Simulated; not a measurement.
# Al2S3O12: field gradients as cell or settings change, part 2 of 4

Aim: follow the field gradients at the nuclei of Al2S3O12 through further changes. The cell is a COD entry. Its positions were relaxed in an earlier run. Planned: a check of xc; xy shear strain of -4 %; atom 29 (O) moved by 0.15 Å; a check of shift with chi_scale with symmetry.

DFT, PBE, plane-wave PAW, default files, scalar-relativistic, as far as a step names no other.

## 3. Xy shear strain of -4 %

input.yaml reads:

```yaml
crystal:
  lattice:
    - [3.9696272264, 2.2383186811, 7.12]
    - [-4.0623727736, 2.3989586811, 7.12]
    - [0.0927455472, -4.6372773621, 7.12]
  atoms:
    - { symbol: Al, position: [0.1427321285, 0.1427321285, 0.1427321285] }
    - { symbol: Al, position: [0.8572678715, 0.8572678715, 0.8572678715] }
    - { symbol: Al, position: [0.3518252315, 0.3518252315, 0.3518252315] }
    - { symbol: Al, position: [0.6481747685, 0.6481747685, 0.6481747685] }
    - { symbol: S, position: [0.5403067869, 0.2486106286, 0.9628234189] }
    - { symbol: S, position: [0.9628234189, 0.5403067869, 0.2486106286] }
    - { symbol: S, position: [0.2486106286, 0.9628234189, 0.5403067869] }
    - { symbol: S, position: [0.4596932131, 0.7513893714, 0.0371765811] }
    - { symbol: S, position: [0.0371765811, 0.4596932131, 0.7513893714] }
    - { symbol: S, position: [0.7513893714, 0.0371765811, 0.4596932131] }
    - { symbol: O, position: [0.3823263497, 0.1994645508, -0.0083771258] }
    - { symbol: O, position: [-0.0083771258, 0.3823263497, 0.1994645508] }
    - { symbol: O, position: [0.1994645508, -0.0083771258, 0.3823263497] }
    - { symbol: O, position: [0.6176736503, 0.8005354492, 1.0083771258] }
    - { symbol: O, position: [1.0083771258, 0.6176736503, 0.8005354492] }
    - { symbol: O, position: [0.8005354492, 1.0083771258, 0.6176736503] }
    - { symbol: O, position: [0.7426458629, 0.1100269347, 0.8805077231] }
    - { symbol: O, position: [0.8805077231, 0.7426458629, 0.1100269347] }
    - { symbol: O, position: [0.1100269347, 0.8805077231, 0.7426458629] }
    - { symbol: O, position: [0.2573541371, 0.8899730653, 0.1194922769] }
    - { symbol: O, position: [0.1194922769, 0.2573541371, 0.8899730653] }
    - { symbol: O, position: [0.8899730653, 0.1194922769, 0.2573541371] }
    - { symbol: O, position: [0.5163734721, 0.4588522254, 0.8170979816] }
    - { symbol: O, position: [0.8170979816, 0.5163734721, 0.4588522254] }
    - { symbol: O, position: [0.4588522254, 0.8170979816, 0.5163734721] }
    - { symbol: O, position: [0.4836265279, 0.5411477746, 0.1829020184] }
    - { symbol: O, position: [0.1829020184, 0.4836265279, 0.5411477746] }
    - { symbol: O, position: [0.5411477746, 0.1829020184, 0.4836265279] }
    - { symbol: O, position: [0.5224314091, 0.2240095719, 0.1586699552] }
    - { symbol: O, position: [0.1586699552, 0.5224314091, 0.2240095719] }
    - { symbol: O, position: [0.2240095719, 0.1586699552, 0.5224314091] }
    - { symbol: O, position: [0.4775685909, 0.7759904281, 0.8413300448] }
    - { symbol: O, position: [0.8413300448, 0.4775685909, 0.7759904281] }
    - { symbol: O, position: [0.7759904281, 0.8413300448, 0.4775685909] }
kpoints:
  mp_grid: { grid: [4, 3, 3] }
scf:
  occupations: { method: fermi_dirac, width: 0.02 }
hamiltonian:
  xc: pbe
  pseudopotentials: { kind: paw }
output:
  forces: true
  stress: true
  populations: true
  efg:
    quadrupole_moments_barn: { Al: 0.1466, S: -0.0694, O: -0.02558 }
    contact_densities: true
```

Launch:

```bash
> dft run input.yaml --threads 1 --pin off --max-ram 3072MiB --backend cpu --events-out ev --progress --plain --runs-dir out
```

What it wrote:

```text
Warning: RAYON_NUM_THREADS=1 ignored (pool sized by the plan → 1); use --threads N
Engine: dft, aarch64-unknown-linux-gnu
Pseudopotentials: kind: paw
Pseudopotential: Al, paw, valence charge 3, recommended cutoff 420 eV (normal), Al.paw
Pseudopotential: S, paw, valence charge 6, recommended cutoff 420 eV (normal), S.paw
Pseudopotential: O, paw, valence charge 6, recommended cutoff 420 eV (normal), O.paw
Functional definition: PBE
  parameter kappa = 0.804
  parameter beta = 0.06672455060314922
  exchange = pbe_x(kappa = kappa, mu = beta*pi^2/3)
  correlation = pbe_c(beta = beta)
Crystal: 34 atoms, lattice volume = 397.635 Å³
Basis set: ecut = 420 eV, 7775 PW (Γ), exchange–correlation on 120×120×120 points (8 copies of the dense FFT grid, shifted against one another)
Bands: 130, of which v1, the nominal top of the filled ones, is band 96 counted from 1 (95 counted from 0)
Symmetry: 2 space group operations
Space group: P-1 (ITA 2), of the structure as read, at distance tolerance 7.4e-5 Å
k-points: 19 of 36
Non-local potential: Al, projectors of the file, l = 0: 2, l = 1: 2, l = 2: 1
Non-local potential: S, projectors of the file, l = 0: 2, l = 1: 2, l = 2: 2
Non-local potential: O, projectors of the file, l = 0: 2, l = 1: 2, l = 2: 1
PAW form: soft (Blöchl's): semilocal exchange-correlation on the pseudo side does not see the compensation charge
PAW one-centre angular grid: Al, 110 points (default); XC on 64 Gauss nodes
PAW one-centre angular grid: S, 110 points (default); XC on 64 Gauss nodes
PAW one-centre angular grid: O, 110 points (default); XC on 64 Gauss nodes
Initial density: superposition of atomic densities (neutral atoms: chi_scale 0, normalization atom), corrected by the library's trained network
Initial wavefunctions: pseudopotential atomic-orbital guess
Functional: x = pbe(κ = 0.804, μ = 0.2195149727645171), c = pbe(β = 0.06672455060314922)
SCF iter   1: F=—  HF=-21182.760912 eV  |F-HF|=—  |Δ(HF+E_count)|=         —  Δρ=2.13e-3  dr2=1.09e-2  ethr=1.77e-3  ⟨swp⟩=6.1  Hψ=11677  notcnv=0  defer=117
preconditioner: auto → Resta (q_TF=auto, 2.417 Å⁻¹)  ε∞=3.2  [insulator: Δε(μ)=6.202 eV  Ē_g=17.437 eV  σ=0.020 eV  W_gap=1.00  n_scr=96 (ndim 8)  ℏωp=25.8 eV  f_vac=0.152  D(μ)=0.00/eV (n_scr^D=0)  ε∞_Penn≈3.2]
SCF iter   2: F=—  HF=-21182.739128 eV  |F-HF|=—  |Δ(HF+E_count)|=   2.18e-2  Δρ=1.06e-3  dr2=2.89e-3  ethr=5.69e-6  ⟨swp⟩=3.0  Hψ=4929  notcnv=0  defer=557
SCF iter   3: F=—  HF=-21182.762889 eV  |F-HF|=—  |Δ(HF+E_count)|=   2.38e-2  Δρ=3.91e-4  dr2=5.95e-4  ethr=1.51e-6  ⟨swp⟩=2.0  Hψ=3812  notcnv=0  defer=557
SCF iter   4: F=—  HF=-21182.762928 eV  |F-HF|=—  |Δ(HF+E_count)|=   3.94e-5  Δρ=1.18e-4  dr2=6.14e-5  ethr=3.10e-7  ⟨swp⟩=2.0  Hψ=3280  notcnv=0  defer=557
SCF iter   5: F=—  HF=-21182.762975 eV  |F-HF|=—  |Δ(HF+E_count)|=   4.70e-5  Δρ=4.79e-5  dr2=1.23e-5  ethr=3.20e-8  ⟨swp⟩=2.0  Hψ=3251  notcnv=0  defer=557
SCF iter   6: F=—  HF=-21182.762976 eV  |F-HF|=—  |Δ(HF+E_count)|=   1.19e-6  Δρ=2.15e-5  dr2=1.44e-6  ethr=6.42e-9  ⟨swp⟩=2.0  Hψ=3248  notcnv=0  defer=557
SCF iter   7: F=—  HF=-21182.762976 eV  |F-HF|=—  |Δ(HF+E_count)|=   3.55e-8  Δρ=1.01e-5  dr2=3.04e-7  ethr=7.50e-10  ⟨swp⟩=2.0  Hψ=3681  notcnv=0  defer=557
SCF iter   8: F=-21182.762976 eV  HF=-21182.762976 eV  |F-HF|=5.11e-9  |Δ(HF+E_count)|=   2.21e-8  Δρ=2.99e-6  dr2=3.24e-8  ethr=5.21e-11  ⟨swp⟩=12.5  Hψ=12966  notcnv=0
SCF 1 converged in 8 iterations: F = -21182.762976 eV  dr2 = 3.24e-8
SCF converged after 8 iterations
Free energy (F): -21182.762976 eV
Harris-Foulkes:  -21182.762976 eV  (|F-HF|=5.11e-9)
Internal energy: -21182.762976 eV  (E = F + TS)
E sigma→0 (E₀):  -21182.762976 eV
Fermi energy:    6.347816 eV
--- Per-component energies (eV) ---
  E_band       = -895.935324
  E_kinetic    = 5082.564829
  E_local      = -12677.687000  (includes V_loc(G=0)·N_el)
  E_nonlocal   = 1346.270197
  E_hartree    = 4600.699935
  E_xc         = -2524.150166
  E_vxc        = -2918.677153  (∫ρ·V_xc dr)
  E_paw        = -9287.197495  (= ΣΔE_a)
  E_vpaw       = -929.865986  (= ΣTr[D̂ρ^β])
  E_aug_tail   = 0.060467  (compensation charges beyond the density's cutoff)
  E_ewald      = -7723.323742
  E_smearing   = -0.000000  (= −TS)
  E_closure    = -0.000000  (closes the sum)
  Σ components = -21182.762976   (vs F -21182.762976, Δ=0.00e0)
--- Forces (eV/Å), atoms counted from 1 ---
  atom   1  Al    -0.10162565     0.06137588     0.00085238
  atom   2  Al     0.10162565    -0.06137588    -0.00085238
  atom   3  Al     0.06240304     0.05815967     0.00061618
  atom   4  Al    -0.06240304    -0.05815967    -0.00061618
  atom   5  S     -1.16899356     0.73162792     0.55582831
  atom   6  S     -0.68872115     1.37478210    -0.71608717
  atom   7  S     -0.48860446     0.78032803     0.11866729
  atom   8  S      1.16899356    -0.73162792    -0.55582831
  atom   9  S      0.68872115    -1.37478210     0.71608717
  atom  10  S      0.48860446    -0.78032803    -0.11866729
  atom  11  O     -0.10233075    -0.08331757    -0.18818340
  atom  12  O     -0.11345554     0.07939263     0.01004771
  atom  13  O      0.05089986    -0.00662598     0.17443967
  atom  14  O      0.10233075     0.08331757     0.18818340
  atom  15  O      0.11345554    -0.07939263    -0.01004771
  atom  16  O     -0.05089986     0.00662598    -0.17443967
  atom  17  O      0.90858362     0.45271329    -0.08088073
  atom  18  O      0.88851935    -0.84014778     0.08999097
  atom  19  O     -0.24282803    -0.36779532    -0.02011035
  atom  20  O     -0.90858362    -0.45271329     0.08088073
  atom  21  O     -0.88851935     0.84014778    -0.08999097
  atom  22  O      0.24282803     0.36779532     0.02011035
  atom  23  O      0.71016543    -0.97769611    -0.24842868
  atom  24  O     -0.48867041    -0.76377623     0.16060208
  atom  25  O      0.46370004     0.21986012     0.11396880
  atom  26  O     -0.71016543     0.97769611     0.24842868
  atom  27  O      0.48867041     0.76377623    -0.16060208
  atom  28  O     -0.46370004    -0.21986012    -0.11396880
  atom  29  O     -0.12920028     0.09794582    -0.00673373
  atom  30  O      0.36028448     0.19704281     0.35897852
  atom  31  O      0.17821997    -0.29017346    -0.32252073
  atom  32  O      0.12920028    -0.09794582     0.00673373
  atom  33  O     -0.36028448    -0.19704281    -0.35897852
  atom  34  O     -0.17821997     0.29017346     0.32252073
  max |Σ_I F_I| component: 2.78e-16 eV/Å
--- Stress (GPa, compression-positive) ---
        3.418685       5.751735       0.487403
        5.751734       3.446590      -0.053650
        0.487406      -0.053650       3.641583
  P = ⅓ Tr σ = 3.5023 GPa (35.023 kbar)
--- PAW observables at the nuclei: V_zz in 10²¹ V/m², potentials from the cell's mean, atoms counted from 1 ---
  atom   1  Al V_zz =    -0.638972   η = 0.4247   by run symmetry: allowed   C_q = -2.2650 MHz
            electrostatic potential = -1224.706101 V   contact ρ = 10076.599038 e/Å³
  atom   2  Al V_zz =    -0.638972   η = 0.4247   by run symmetry: allowed   C_q = -2.2650 MHz
            electrostatic potential = -1224.706101 V   contact ρ = 10076.599038 e/Å³
  atom   3  Al V_zz =    -0.703998   η = 0.6900   by run symmetry: allowed   C_q = -2.4955 MHz
            electrostatic potential = -1224.764512 V   contact ρ = 10076.778111 e/Å³
  atom   4  Al V_zz =    -0.703998   η = 0.6900   by run symmetry: allowed   C_q = -2.4955 MHz
            electrostatic potential = -1224.764512 V   contact ρ = 10076.778111 e/Å³
  atom   5  S  V_zz =    -1.567335   η = 0.8320   by run symmetry: allowed   C_q = +2.6301 MHz
            electrostatic potential = -1623.489621 V   contact ρ = 19753.107769 e/Å³
  atom   6  S  V_zz =    +1.482523   η = 0.1351   by run symmetry: allowed   C_q = -2.4878 MHz
            electrostatic potential = -1623.549580 V   contact ρ = 19753.082628 e/Å³
  atom   7  S  V_zz =    +1.765731   η = 0.3233   by run symmetry: allowed   C_q = -2.9630 MHz
            electrostatic potential = -1623.569406 V   contact ρ = 19753.068486 e/Å³
  atom   8  S  V_zz =    -1.567335   η = 0.8320   by run symmetry: allowed   C_q = +2.6301 MHz
            electrostatic potential = -1623.489621 V   contact ρ = 19753.107769 e/Å³
  atom   9  S  V_zz =    +1.482523   η = 0.1351   by run symmetry: allowed   C_q = -2.4878 MHz
            electrostatic potential = -1623.549580 V   contact ρ = 19753.082628 e/Å³
  atom  10  S  V_zz =    +1.765731   η = 0.3233   by run symmetry: allowed   C_q = -2.9630 MHz
            electrostatic potential = -1623.569406 V   contact ρ = 19753.068486 e/Å³
  atom  11  O  V_zz =   +14.956884   η = 0.0986   by run symmetry: allowed   C_q = -9.2512 MHz
            electrostatic potential = -619.198144 V   contact ρ = 2155.557319 e/Å³
  atom  12  O  V_zz =   +15.220554   η = 0.1093   by run symmetry: allowed   C_q = -9.4142 MHz
            electrostatic potential = -619.311029 V   contact ρ = 2155.639107 e/Å³
  atom  13  O  V_zz =   +15.328996   η = 0.0688   by run symmetry: allowed   C_q = -9.4813 MHz
            electrostatic potential = -619.324441 V   contact ρ = 2155.796163 e/Å³
  atom  14  O  V_zz =   +14.956884   η = 0.0986   by run symmetry: allowed   C_q = -9.2512 MHz
            electrostatic potential = -619.198144 V   contact ρ = 2155.557319 e/Å³
  atom  15  O  V_zz =   +15.220554   η = 0.1093   by run symmetry: allowed   C_q = -9.4142 MHz
            electrostatic potential = -619.311029 V   contact ρ = 2155.639107 e/Å³
  atom  16  O  V_zz =   +15.328996   η = 0.0688   by run symmetry: allowed   C_q = -9.4813 MHz
            electrostatic potential = -619.324441 V   contact ρ = 2155.796163 e/Å³
  atom  17  O  V_zz =   +14.095964   η = 0.2509   by run symmetry: allowed   C_q = -8.7187 MHz
            electrostatic potential = -619.356781 V   contact ρ = 2156.282606 e/Å³
  atom  18  O  V_zz =   +15.706589   η = 0.2298   by run symmetry: allowed   C_q = -9.7149 MHz
            electrostatic potential = -619.465868 V   contact ρ = 2156.562663 e/Å³
  atom  19  O  V_zz =   +14.267498   η = 0.2533   by run symmetry: allowed   C_q = -8.8248 MHz
            electrostatic potential = -619.370592 V   contact ρ = 2156.339809 e/Å³
  atom  20  O  V_zz =   +14.095964   η = 0.2509   by run symmetry: allowed   C_q = -8.7187 MHz
            electrostatic potential = -619.356781 V   contact ρ = 2156.282606 e/Å³
  atom  21  O  V_zz =   +15.706589   η = 0.2298   by run symmetry: allowed   C_q = -9.7149 MHz
            electrostatic potential = -619.465868 V   contact ρ = 2156.562663 e/Å³
  atom  22  O  V_zz =   +14.267498   η = 0.2533   by run symmetry: allowed   C_q = -8.8248 MHz
            electrostatic potential = -619.370592 V   contact ρ = 2156.339809 e/Å³
  atom  23  O  V_zz =   +16.037509   η = 0.1004   by run symmetry: allowed   C_q = -9.9195 MHz
            electrostatic potential = -619.305987 V   contact ρ = 2156.316038 e/Å³
  atom  24  O  V_zz =   +14.339647   η = 0.1451   by run symmetry: allowed   C_q = -8.8694 MHz
            electrostatic potential = -619.213197 V   contact ρ = 2156.002749 e/Å³
  atom  25  O  V_zz =   +14.811825   η = 0.1328   by run symmetry: allowed   C_q = -9.1614 MHz
            electrostatic potential = -619.317089 V   contact ρ = 2156.068012 e/Å³
  atom  26  O  V_zz =   +16.037509   η = 0.1004   by run symmetry: allowed   C_q = -9.9195 MHz
            electrostatic potential = -619.305987 V   contact ρ = 2156.316038 e/Å³
  atom  27  O  V_zz =   +14.339647   η = 0.1451   by run symmetry: allowed   C_q = -8.8694 MHz
            electrostatic potential = -619.213197 V   contact ρ = 2156.002749 e/Å³
  atom  28  O  V_zz =   +14.811825   η = 0.1328   by run symmetry: allowed   C_q = -9.1614 MHz
            electrostatic potential = -619.317089 V   contact ρ = 2156.068012 e/Å³
  atom  29  O  V_zz =   +14.764249   η = 0.1055   by run symmetry: allowed   C_q = -9.1320 MHz
            electrostatic potential = -619.250295 V   contact ρ = 2156.376095 e/Å³
  atom  30  O  V_zz =   +14.355466   η = 0.1144   by run symmetry: allowed   C_q = -8.8792 MHz
            electrostatic potential = -619.310377 V   contact ρ = 2156.380348 e/Å³
  atom  31  O  V_zz =   +15.288045   η = 0.1213   by run symmetry: allowed   C_q = -9.4560 MHz
            electrostatic potential = -619.355951 V   contact ρ = 2156.316162 e/Å³
  atom  32  O  V_zz =   +14.764249   η = 0.1055   by run symmetry: allowed   C_q = -9.1320 MHz
            electrostatic potential = -619.250295 V   contact ρ = 2156.376095 e/Å³
  atom  33  O  V_zz =   +14.355466   η = 0.1144   by run symmetry: allowed   C_q = -8.8792 MHz
            electrostatic potential = -619.310377 V   contact ρ = 2156.380348 e/Å³
  atom  34  O  V_zz =   +15.288045   η = 0.1213   by run symmetry: allowed   C_q = -9.4560 MHz
            electrostatic potential = -619.355951 V   contact ρ = 2156.316162 e/Å³
--- Band table (eV; the first three rows and the last of 19) ---
[... 4 lines left out ...]
--- Löwdin populations: 34 sites ---
  site symbol       q [e]
     0     Al      1.7308
     1     Al      1.7308
     2     Al      1.7397
     3     Al      1.7397
     4      S      3.4476
     5      S      3.4474
     6      S      3.4469
     7      S      3.4476
     8      S      3.4474
     9      S      3.4469
    10      O      6.7118
    11      O      6.7146
    12      O      6.7155
    13      O      6.7118
    14      O      6.7146
    15      O      6.7155
    16      O      6.6928
    17      O      6.6969
    18      O      6.6943
    19      O      6.6928
    20      O      6.6969
    21      O      6.6943
    22      O      6.7034
    23      O      6.7020
    24      O      6.7029
    25      O      6.7034
    26      O      6.7020
    27      O      6.7029
    28      O      6.7103
    29      O      6.7125
    30      O      6.7167
    31      O      6.7103
    32      O      6.7125
    33      O      6.7167
  spilling = 0.017854 (of n_electrons = 192.000000)
```

It took 2.1 min on 1 thread of Arm Neoverse V1, shared host; peak memory 1.1 GiB.

State: gap on the mesh 6.19 eV, largest force 1.696 eV/Å, pressure 3.5 GPa.

Beside the values of step 1 (V_zz in 10²¹ V/m²; 12 of 17 rows, with the four largest changes of size):

```csv
site,atoms,"V_zz, PBE relaxed","V_zz, changed cell","η, PBE relaxed","η, changed cell"
Al1,"1, 2",-0.16,-0.64,0.00,0.42
Al3,"3, 4",0.090,-0.70,0.00,0.69
S,"5, 8",1.49,-1.57,0.53,0.83
S,"6, 9",1.49,1.48,0.53,0.14
S,"7, 10",1.49,1.77,0.53,0.32
O11,"11, 14",15.16,14.96,0.09,0.10
O11,"12, 15",15.16,15.22,0.09,0.11
O11,"13, 16",15.16,15.33,0.09,0.07
O17,"17, 20",14.68,14.10,0.24,0.25
O17,"18, 21",14.68,15.71,0.24,0.23
O23,"23, 26",15.05,16.04,0.12,0.10
O23,"24, 27",15.05,14.34,0.12,0.15
```

The sizes of the gradients above 0.15 moved by 3 % in the median, over a factor of two at the site that moves most (small gradients counted from 0.15; Al3, 0.090 to -0.70), with a change of sign at Al3, S.

Fractional positions are held here; bonds stretch or shrink with the cell.

(Part 2 of 4 ends here.)
